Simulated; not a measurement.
# TiNH₂+ (septet): trial inputs and their diagnosis

2 inputs are run for TiNH₂+ (septet) as typed; the log has to tell whether the result can be used and what must change.

Computed with an electronic-structure code, Gaussian basis. Level: the settings change from run to run.

34 further runs of the same task are left out: 15 for a known fault of the program, 9 that didn't finish, 10 set aside as unsound or not needed.

### Step 1. The system

The geometry is a PBE0/def2-TZVP stationary point (not a proven minimum) of the parent state, kept for this charge and spin.

4 atoms, charge 1, spin multiplicity 7.

Atoms are counted from 1 here; the program's logs count them from 0.

Bond lengths: Ti1–N2 2.417 Å, N2–H3 1.025 Å, N2–H4 1.025 Å. Angles: Ti1–N2–H3 126.9°, Ti1–N2–H4 126.9°, H3–N2–H4 106.2°.

### Step 2. Input 1

File in.yaml:

```yaml
crystal:
  periodic: [false, false, false]
  atoms:
    - {symbol: Ti, position_ang: [0.000000, 0.000000, -0.625607]}
    - {symbol: N, position_ang: [0.000000, 0.000000, 1.791593]}
    - {symbol: H, position_ang: [0.000000, 0.819700, 2.406693]}
    - {symbol: H, position_ang: [0.000000, -0.819700, 2.406693]}
basis:
  gaussian: {orbitals: 6-31G}
total_charge: 1
magnetization: {spin_polarized: false, initial_magnetization: 6}
correlation: {method: ccsd_t, frozen_orbitals: {Ti: 9}}
accuracy: high
output: {forces: true}
```

Command:

```console
dft run in.yaml --threads 1 --pin off --events-out ev --progress --plain --max-ram 2393MiB
```

Log:

```text
Functional definition: HF
  name "HF"
  cite "Fock, Z. Phys. 61, 126 (1930) doi:10.1007/BF01340294"
  parent pbe
  exchange = exact_x
  correlation = 0
Error: "frozen_orbitals" has no count for N
```

Run time: 0.03 s. Hardware: 1 thread of Arm Neoverse V2, shared host.

Diagnosis: The run was refused. The frozen-orbital counts are incomplete or too large. To mend it, leave frozen_orbitals out, or give each element a count that its core has.

### Step 3. Input 2

File in.yaml:

```yaml
crystal:
  periodic: [false, false, false]
  atoms:
    - {symbol: Ti, position_ang: [0.000000, 0.000000, -0.625607]}
    - {symbol: N, position_ang: [0.000000, 0.000000, 1.791593]}
    - {symbol: H, position_ang: [0.000000, 0.819700, 2.406693]}
    - {symbol: H, position_ang: [0.000000, -0.819700, 2.406693]}
basis:
  gaussian: {orbitals: cc-pVDZ}
total_charge: 1
magnetization: {spin_polarized: false, initial_magnetization: 6}
correlation: {method: sc_nevpt2, electrons: outside_noble_gas, diis_vectors: 1}
scf: {lower_state_search: full}
output: {forces: true}
```

The command is unchanged.

Log:

```text
Error: "diis_vectors" apply only to coupled cluster; leave them out
```

It took 0.03 s on 1 thread of Arm Neoverse V2, shared host.

What is wrong: The run was refused. It says: «"diis_vectors" apply only to coupled cluster».

### Step 4. How the runs ended

```tsv
input	level	ended	cause	time
1	CCSD(T) on ROHF/6-31G	refused	the frozen-orbital counts are incomplete or too large	0.03 s
2	'sc_nevpt2'/cc-pVDZ	refused	"diis_vectors" apply only to coupled cluster	0.03 s
```

2 refused.
